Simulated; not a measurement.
# MgRh: stress in a strained cell

Aim: deform MgRh (equal xx and yy strain of -2 %) and compute stress, forces and field gradients with LAPW, PAW and all-electron datasets made for the crystal.

Method: DFT LDA, scalar-relativistic.

### Step 1. The structure to begin with

The structure is cubic, space group Pm-3m (No. 221). The conventional cell has a = 3.099 Å, b = 3.099 Å, c = 3.099 Å, α = 90.00°, β = 90.00°, γ = 90.00°. Around Mg (site symmetry m-3m) lie 8 Rh at 2.68 Å. Rh (site symmetry m-3m) is surrounded by 8 Mg at 2.68 Å.

Coordinates:

```cif
data_structure
_symmetry_space_group_name_H-M 'Pm-3m'
_symmetry_Int_Tables_number 221
_cell_length_a 3.0992
_cell_length_b 3.0992
_cell_length_c 3.0992
_cell_angle_alpha 90.000
_cell_angle_beta 90.000
_cell_angle_gamma 90.000
_cell_volume 29.77
loop_
_atom_site_label
_atom_site_type_symbol
_atom_site_symmetry_multiplicity
_atom_site_Wyckoff_symbol
_atom_site_fract_x
_atom_site_fract_y
_atom_site_fract_z
_atom_site_occupancy
Mg1 Mg 1 a 0.00000 0.00000 0.00000 1
Rh1 Rh 1 b 0.50000 0.50000 0.50000 1
```

The file gives the conventional cell by its symmetry; the runs use the cell typed in the input.

Atoms are numbered in the order of the input: Mg1, Rh2.

### Step 2. After the deformation

Space group Pm-3m before, P4/mmm after.

### Step 3. Full-potential LAPW

File input.yaml:

```yaml
crystal:
  lattice:
    - [3.037216, 0.0, 0.0]
    - [0.0, 3.037216, 0.0]
    - [0.0, 0.0, 3.0992]
  atoms:
    - { symbol: Mg, position: [0.0, 0.0, 0.0] }
    - { symbol: Rh, position: [0.5, 0.5, 0.5] }
kpoints:
  mp_grid: { grid: [13, 13, 13] }
  band_path:
    path:
      - [0.0, 0.0, 0.0]
      - [0.0, 0.5, 0.0]
      - [0.5, 0.5, 0.0]
      - [0.0, 0.0, 0.0]
      - [0.0, 0.0, 0.5]
      - [0.0, 0.5, 0.5]
      - [0.5, 0.5, 0.5]
      - [0.0, 0.0, 0.5]
      - [0.0, 0.5, 0.0]
    npoints: 5
scf:
  occupations: { method: fermi_dirac, width: 0.05 }
hamiltonian:
  xc: lda
  pseudopotentials: { kind: all_electron, lapw: { basis_error: 0.00025 } }
output:
  forces: true
  stress: true
  eigenvalues: true
```

On the command line:

```console
$ dft run input.yaml --threads 1 --pin off --max-ram 3072MiB --backend cpu --events-out ev --progress --plain --runs-dir out
```

Output:

```text
LAPW: plane waves up to 8.482 Å⁻¹, error target 2.5e-4 eV per atom; small_component_spin mean_spin; Mg in spheres of 1.211 Å, 10 of its electrons in bands, Dirac shells []; Rh in spheres of 1.438 Å, 27 of its electrons in bands, Dirac shells []
Engine: dft
Pseudopotentials: kind: all_electron
Pseudopotential: Mg, LAPW, valence charge 10, Koelling and Harmon's equation, gaussian nucleus
Pseudopotential: Rh, LAPW, valence charge 27, Koelling and Harmon's equation, gaussian nucleus
Functional definition: SPW92
  exchange = slater_x
  correlation = pw_c
Crystal: 2 atoms, lattice volume = 28.589 Å³
Basis set: ecut = 274.1078182080984 eV, 273 PW (Γ), exchange–correlation at level 2
Bands: 23, of which v1, the nominal top of the filled ones, is band 19 counted from 1 (18 counted from 0)
Symmetry: 16 space group operations
Space group: P4/mmm (ITA 123), of the structure as read, at distance tolerance 3.1e-5 Å
k-points: 196 of 2197
Non-local potential: Mg, projectors of the file, none
Non-local potential: Rh, projectors of the file, none
Initial density: superposition of atomic densities (chi_scale 0.1, normalization cell, long waves kept (reshape's long-wave potential 0.00 eV rms))
Initial wavefunctions: plane waves of lowest kinetic energy (no species holds an atomic orbital)
Functional: x = slater, c = lda
iter 1 solved again at ethr=1.55e-4 eV; its pass at ethr=1.00e-1 eV (dr2=5.73e-2 eV) is discarded
SCF iter   1: F=—  HF=-135493.557468 eV  |F-HF|=—  |Δ(HF+E_count)|=         —  Δρ=1.97e-2  dr2=5.79e-2  ethr=1.55e-4  ⟨swp⟩=3.0  Hψ=30933  notcnv=0
preconditioner: auto → none  [metal: Δε(μ)=0.001 eV  Ē_g=9.047 eV  σ=0.050 eV  W_gap=0.01  n_scr=6 (ndim 8)  ℏωp=23.0 eV  f_vac=0.000  D(μ)=1.87/eV (n_scr^D=18)  sad-step TF]
SCF iter   2: F=—  HF=-135493.593370 eV  |F-HF|=—  |Δ(HF+E_count)|=   3.59e-2  Δρ=2.63e-2  dr2=3.40e-1  ethr=1.55e-4  ⟨swp⟩=3.0  Hψ=14683  notcnv=0
SCF iter   3: F=—  HF=-135493.281525 eV  |F-HF|=—  |Δ(HF+E_count)|=   3.12e-1  Δρ=7.48e-3  dr2=1.91e-2  ethr=1.55e-4  ⟨swp⟩=2.4  Hψ=13280  notcnv=0
iter 4 solved again at ethr=5.24e-7 eV; its pass at ethr=5.15e-5 eV (dr2=1.94e-4 eV) is discarded
SCF iter   4: F=—  HF=-135493.267785 eV  |F-HF|=—  |Δ(HF+E_count)|=         —  Δρ=7.71e-4  dr2=1.96e-4  ethr=5.24e-7  ⟨swp⟩=2.0  Hψ=21952  notcnv=0
the basis was enlarged: its passes take 1.5 MiB over the memory plan, 1 of 1 planned eigensolver slots
SCF iter   5: F=—  HF=-135493.267668 eV  |F-HF|=—  |Δ(HF+E_count)|=   1.17e-4  Δρ=2.70e-4  dr2=1.52e-5  ethr=5.24e-7  ⟨swp⟩=2.0  Hψ=12695  notcnv=0
SCF iter   6: F=—  HF=-135493.267664 eV  |F-HF|=—  |Δ(HF+E_count)|=   3.12e-6  Δρ=4.52e-5  dr2=7.43e-7  ethr=4.11e-8  ⟨swp⟩=2.0  Hψ=12695  notcnv=0
SCF iter   7: F=-135493.267664 eV  HF=-135493.267664 eV  |F-HF|=4.21e-8  |Δ(HF+E_count)|=   4.66e-7  Δρ=5.84e-6  dr2=1.07e-8  ethr=2.01e-9  ⟨swp⟩=2.6  Hψ=12835  notcnv=0
SCF 1 converged in 7 iterations: F = -135493.267664 eV  dr2 = 1.07e-8
the search or the solves at the SCF's close seem to have found levels that the self-consistency loop had missed (the run counts 1). By its estimate they hold under 1e-12 electrons; where the run keeps them, the occupations were computed again with them
NSCF: frozen V_eff on 41 k-points
SCF converged after 7 iterations
Free energy (F): -135493.267664 eV
Harris-Foulkes:  -135493.267664 eV  (|F-HF|=4.21e-8)
Internal energy: -135493.257084 eV  (E = F + TS)
E sigma→0 (E₀):  -135493.262374 eV
Entropy (-TS):   -0.010580 eV (-5.290 meV/atom)
Fermi energy:    15.172658 eV
--- Per-component energies (eV) ---
  E_band       = -3231.499835
  E_kinetic    = 140882.657203
  E_xc         = -4082.220062
  E_electrostatic = -272293.694224  (all electrons and nuclei)
  E_smearing   = -0.010580  (= −TS)
  E_closure    = 0.000000  (closes the sum)
  E_atoms      = -135481.955107  (free atoms, spherical and without spin; not in F)
  Σ components = -135493.267664   (vs F -135493.267664, Δ=0.00e0)
  Basis errors (estimates in eV, not in F): energy 6.1e-5 per atom: plane waves 5.5e-5 (2.8e-5 summed), levels above the bands 7.8e-86, relativity 2.7e-9, radial functions 6.0e-6, core shells 4.0e-8; eigenvalues (radial functions only) 6.2e-7; not estimated: angular momenta, meshes, grids; target (lapw.basis_error) 2.5e-4; muffin-tin radii Mg 1.211 Å, Rh 1.438 Å
--- Forces (eV/Å), atoms counted from 1 ---
  atom   1  Mg    -0.00000000     0.00000000     0.00000000
  atom   2  Rh    -0.00000000     0.00000000     0.00000000
  max |Σ_I F_I| component: 5.67e-30 eV/Å
--- Stress (GPa, compression-positive) ---
       -0.695215       0.000000       0.000000
        0.000000      -0.695215       0.000000
        0.000000       0.000000      -2.448277
  P = ⅓ Tr σ = -1.2796 GPa (-12.796 kbar)
--- Band table (eV; the first three rows and the last of 196) ---
  k-point 0: bands = ["-280.3775", "-280.3748", "-280.3257", "-280.3241", "-280.3241", "-61.9473", "-58.0226", "-29.9039", "-29.8898", "-29.8898", "-25.4354", "-25.4354", "-25.4348", "7.9815", "12.0818", "12.0917", "14.9662", "14.9662", "15.0593", "23.2320", "23.8638", "23.8638", "26.9025"]
  k-point 1: bands = ["-280.3775", "-280.3748", "-280.3257", "-280.3241", "-280.3241", "-61.9469", "-58.0225", "-29.9091", "-29.8892", "-29.8892", "-25.4367", "-25.4355", "-25.4355", "8.0873", "12.1074", "12.1388", "14.8975", "14.8975", "15.0670", "22.5252", "24.0178", "24.0178", "26.8130"]
  k-point 2: bands = ["-280.3775", "-280.3748", "-280.3257", "-280.3241", "-280.3241", "-61.9459", "-58.0224", "-29.9236", "-29.8875", "-29.8875", "-25.4418", "-25.4359", "-25.4359", "8.3975", "12.1795", "12.2671", "14.7155", "14.7155", "15.0883", "21.1405", "24.4513", "24.4513", "26.3819"]
  k-point 195: bands = ["-280.3775", "-280.3748", "-280.3257", "-280.3241", "-280.3241", "-61.9257", "-58.0170", "-29.9816", "-29.9814", "-29.9705", "-25.4674", "-25.4672", "-25.4602", "11.8973", "11.9578", "11.9820", "15.7995", "15.9053", "19.3109", "19.9093", "19.9645", "22.8629", "24.7015"]
```

Run time: 30 s. Hardware: 1 thread of Intel Xeon Platinum 8488C (Sapphire Rapids), shared host; peak memory 0.71 GiB.

Result: pressure -1.28 GPa; no gap.

### Step 4. PAW with frozen cores

File input.yaml:

```yaml
crystal:
  lattice:
    - [3.037216, 0.0, 0.0]
    - [0.0, 3.037216, 0.0]
    - [0.0, 0.0, 3.0992]
  atoms:
    - { symbol: Mg, position: [0.0, 0.0, 0.0] }
    - { symbol: Rh, position: [0.5, 0.5, 0.5] }
kpoints:
  mp_grid: { grid: [13, 13, 13] }
scf:
  occupations: { method: fermi_dirac, width: 0.05 }
hamiltonian:
  xc: lda
  pseudopotentials: { kind: paw }
output:
  forces: true
  stress: true
  eigenvalues: true
  efg: { contact_densities: true }
  write_density: true
  write_potential: true
  elf: true
  volumetric_format: npy
```

On the command line:

```console
$ dft run input.yaml --threads 1 --pin off --max-ram 3072MiB --backend cpu --events-out ev --progress --plain --runs-dir out
```

Output:

```text
Rh: output.efg is read without spin–orbit coupling, which moves field gradients at and beside such atoms by some per cent and up to a factor of two; PAW files take it under magnetization.noncollinear and magnetization.spin_orbit
[... 1 set-up line as earlier in the session ...]
Pseudopotentials: kind: paw
Pseudopotential: Mg, paw, valence charge 10, recommended cutoff 420 eV (normal)
Pseudopotential: Rh, paw, valence charge 17, recommended cutoff 420 eV (normal)
[... 3 set-up lines as earlier in the session ...]
Crystal: 2 atoms, lattice volume = 28.589 Å³
Basis set: ecut = 420 eV, 555 PW (Γ)
Bands: 18, of which v1, the nominal top of the filled ones, is band 14 counted from 1 (13 counted from 0)
[... 2 set-up lines as earlier in the session ...]
k-points: 196 of 2197
Non-local potential: Mg, projectors of the file, l = 0: 3, l = 1: 2, l = 2: 1
Non-local potential: Rh, projectors of the file, l = 0: 3, l = 1: 2, l = 2: 2, l = 3: 1
PAW form: soft (Blöchl's): semilocal exchange-correlation on the pseudo side does not see the compensation charge
PAW frozen core: Mg, regenerated for the run's functional, and the local potential with it (the file was generated under x = pbe(κ = 0.804, μ = 0.2195149727645171), c = pbe(β = 0.06672455060314922))
PAW frozen core: Rh, regenerated for the run's functional, and the local potential with it (the file was generated under x = pbe(κ = 0.804, μ = 0.2195149727645171), c = pbe(β = 0.06672455060314922))
PAW one-centre angular grid: Mg, 110 points (default); XC on 64 Gauss nodes
PAW one-centre angular grid: Rh, 590 points (default); XC on 64 Gauss nodes
Initial density: superposition of atomic densities (neutral atoms: chi_scale 0, normalization atom), corrected by the library's trained network
Initial wavefunctions: pseudopotential atomic-orbital guess
[... 1 set-up line as earlier in the session ...]
SCF iter   1: F=—  HF=-8181.088099 eV  |F-HF|=—  |Δ(HF+E_count)|=         —  Δρ=8.72e-3  dr2=9.14e-3  ethr=1.77e-3  ⟨swp⟩=5.1  Hψ=15634  notcnv=0
preconditioner: auto → none  [metal: Δε(μ)=0.012 eV  Ē_g=9.212 eV  σ=0.050 eV  W_gap=0.06  n_scr=6 (ndim 8)  ℏωp=23.0 eV  f_vac=0.000  D(μ)=1.24/eV (n_scr^D=6)  sad-step TF]
SCF iter   2: F=—  HF=-8181.083609 eV  |F-HF|=—  |Δ(HF+E_count)|=   4.49e-3  Δρ=4.12e-3  dr2=2.23e-3  ethr=3.38e-5  ⟨swp⟩=2.0  Hψ=8319  notcnv=0  defer=20
SCF iter   3: F=—  HF=-8181.082840 eV  |F-HF|=—  |Δ(HF+E_count)|=   7.69e-4  Δρ=6.65e-4  dr2=3.78e-5  ethr=8.27e-6  ⟨swp⟩=2.0  Hψ=6038  notcnv=0  defer=20
SCF iter   4: F=—  HF=-8181.082845 eV  |F-HF|=—  |Δ(HF+E_count)|=   4.76e-6  Δρ=1.56e-4  dr2=2.56e-6  ethr=1.40e-7  ⟨swp⟩=2.6  Hψ=6168  notcnv=0  defer=20
iter 5 did not close the SCF: its close was put off for the readings that it lacked (scf_convergence_deferred on its scf_iter line)
SCF iter   5: F=-8181.082846 eV  HF=-8181.082846 eV  |F-HF|=2.74e-8  |Δ(HF+E_count)|=   9.45e-7  Δρ=1.52e-5  dr2=5.35e-8  ethr=9.49e-9  ⟨swp⟩=2.0  Hψ=5185  notcnv=0  defer=20
SCF iter   6: F=-8181.082846 eV  HF=-8181.082846 eV  |F-HF|=5.78e-10  |Δ(HF+E_count)|=   1.68e-9  Δρ=2.24e-6  dr2=8.72e-10  ethr=1.98e-10  ⟨swp⟩=5.7  Hψ=19812  notcnv=0
the search or the solves at the SCF's close seem to have found levels that the self-consistency loop had missed (the run counts 1). By its estimate they hold under 1e-12 electrons; where the run keeps them, the occupations were computed again with them
SCF 1 converged in 6 iterations: F = -8181.082846 eV  dr2 = 8.72e-10
SCF converged after 6 iterations
Free energy (F): -8181.082846 eV
Harris-Foulkes:  -8181.082846 eV  (|F-HF|=5.78e-10)
Internal energy: -8181.072265 eV  (E = F + TS)
E sigma→0 (E₀):  -8181.077555 eV
Entropy (-TS):   -0.010581 eV (-5.291 meV/atom)
Fermi energy:    14.319862 eV
--- Per-component energies (eV) ---
  E_band       = -451.272392
  E_kinetic    = 654.989391
  E_local      = -3193.075706  (includes V_loc(G=0)·N_el)
  E_nonlocal   = 459.646497
  E_hartree    = 1124.147611
  E_xc         = -250.832714
  E_vxc        = -317.476236  (∫ρ·V_xc dr)
  E_paw        = -3735.959745  (= ΣΔE_a)
  E_vpaw       = -303.651195  (= ΣTr[D̂ρ^β])
  E_aug_tail   = 0.000778  (compensation charges beyond the density's cutoff)
  E_ewald      = -3240.761338
  E_core_change = 0.772962  (= ΣΔE_core)
  E_smearing   = -0.010581  (= −TS)
  E_closure    = 0.000000  (closes the sum)
  Σ components = -8181.082846   (vs F -8181.082846, Δ=0.00e0)
--- Forces (eV/Å), atoms counted from 1 ---
  atom   1  Mg    -0.00000000     0.00000000     0.00000000
  atom   2  Rh     0.00000000     0.00000000     0.00000000
  max |Σ_I F_I| component: 1.01e-28 eV/Å
--- Stress (GPa, compression-positive) ---
       -0.749462       0.000000       0.000000
        0.000000      -0.749462       0.000000
        0.000000       0.000000      -2.505975
  P = ⅓ Tr σ = -1.3350 GPa (-13.350 kbar)
--- PAW observables at the nuclei: V_zz in 10²¹ V/m², potentials from the cell's mean, atoms counted from 1 ---
  atom   1  Mg V_zz =    -0.035574   η = 0.0000   by run symmetry: allowed
            electrostatic potential = -1110.147685 V   contact ρ = 7717.958628 e/Å³
  atom   2  Rh V_zz =    +0.565178   η = 0.0000   by run symmetry: allowed
            electrostatic potential = -7022.005053 V   contact ρ = 786598.496420 e/Å³
--- Band table (eV; the first three rows and the last of 196) ---
  k-point 0: bands = ["-62.8146", "-58.8805", "-30.7741", "-30.7600", "-30.7600", "-26.2999", "-26.2999", "-26.2991", "7.1272", "11.2315", "11.2414", "14.1134", "14.1134", "14.2065", "22.3804", "23.0122", "23.0122", "26.0370"]
  k-point 1: bands = ["-62.8142", "-58.8805", "-30.7793", "-30.7594", "-30.7594", "-26.3010", "-26.3001", "-26.3001", "7.2332", "11.2571", "11.2884", "14.0448", "14.0448", "14.2141", "21.6722", "23.1660", "23.1660", "25.9482"]
  k-point 2: bands = ["-62.8132", "-58.8803", "-30.7938", "-30.7578", "-30.7578", "-26.3061", "-26.3004", "-26.3004", "7.5438", "11.3291", "11.4166", "13.8630", "13.8630", "14.2354", "20.2868", "23.5989", "23.5989", "25.5201"]
  k-point 195: bands = ["-62.7932", "-58.8750", "-30.8516", "-30.8514", "-30.8406", "-26.3319", "-26.3317", "-26.3245", "11.0467", "11.1070", "11.1313", "14.9456", "15.0513", "18.4583", "19.0566", "19.1117", "22.0063", "23.8420"]
```

Wall time 5.4 s (1 thread of Intel Xeon Platinum 8488C (Sapphire Rapids), shared host); peak memory 0.45 GiB.

In short: pressure -1.33 GPa; no gap; Vzz Mg1 -0.04 (η = 0.00), Rh2 0.57 (η = 0.00) (10²¹ V/m²).

Density in a lattice plane of the grid's cell (edges 3.04 and 3.10 Å, at 0.000 of the third edge), which holds Mg.

Values in e/Å³, 12 rows by 12 columns:
```
19.29 11.87  2.98  0.27  0.15  0.14  0.14  0.14  0.15  0.27  2.98 11.87
 4.76  2.84  0.75  0.19  0.16  0.16  0.16  0.16  0.16  0.19  0.75  2.84
 0.32  0.25  0.19  0.16  0.17  0.18  0.18  0.18  0.17  0.16  0.19  0.25
 0.15  0.15  0.16  0.17  0.19  0.20  0.21  0.20  0.19  0.17  0.16  0.15
 0.13  0.14  0.16  0.18  0.20  0.23  0.24  0.23  0.20  0.18  0.16  0.14
 0.13  0.14  0.16  0.18  0.21  0.24  0.25  0.24  0.21  0.18  0.16  0.14
 0.13  0.14  0.16  0.18  0.20  0.23  0.24  0.23  0.20  0.18  0.16  0.14
 0.15  0.15  0.16  0.17  0.19  0.20  0.21  0.20  0.19  0.17  0.16  0.15
 0.32  0.25  0.19  0.16  0.17  0.18  0.18  0.18  0.17  0.16  0.19  0.25
 4.76  2.84  0.75  0.19  0.16  0.16  0.16  0.16  0.16  0.19  0.75  2.84
19.29 11.87  2.98  0.27  0.15  0.14  0.14  0.14  0.15  0.27  2.98 11.87
31.33 19.63  5.09  0.36  0.15  0.13  0.13  0.13  0.15  0.36  5.09 19.63
```
Columns run along the first of these edges and rows up along the second, over one cell in 12 and 12 even steps from the bottom left corner. Atoms in the plane (fractional): Mg at (0.00, 0.00).

ELF in the same plane.

Values, 12 rows by 12 columns:
```
0.30 0.37 0.34 0.09 0.11 0.27 0.33 0.27 0.11 0.09 0.34 0.37
0.38 0.33 0.18 0.06 0.18 0.31 0.34 0.31 0.18 0.06 0.18 0.33
0.12 0.08 0.06 0.14 0.29 0.33 0.34 0.33 0.29 0.14 0.06 0.08
0.09 0.12 0.19 0.29 0.33 0.33 0.33 0.33 0.33 0.29 0.19 0.12
0.25 0.27 0.31 0.33 0.33 0.33 0.33 0.33 0.33 0.33 0.31 0.27
0.32 0.32 0.34 0.33 0.33 0.33 0.33 0.33 0.33 0.33 0.34 0.32
0.25 0.27 0.31 0.33 0.33 0.33 0.33 0.33 0.33 0.33 0.31 0.27
0.09 0.12 0.19 0.29 0.33 0.33 0.33 0.33 0.33 0.29 0.19 0.12
0.12 0.08 0.06 0.14 0.29 0.33 0.34 0.33 0.29 0.14 0.06 0.08
0.38 0.33 0.18 0.06 0.18 0.31 0.34 0.31 0.18 0.06 0.18 0.33
0.30 0.37 0.34 0.09 0.11 0.27 0.33 0.27 0.11 0.09 0.34 0.37
0.17 0.30 0.39 0.13 0.08 0.24 0.32 0.24 0.08 0.13 0.39 0.30
```
Columns run along the first of these edges and rows up along the second, over one cell in 12 and 12 even steps from the bottom left corner. Atoms in the plane (fractional): Mg at (0.00, 0.00).

Both are smooth fields of the valence electrons: close to the nuclei they are not physical.

[end of part 1 of 2]
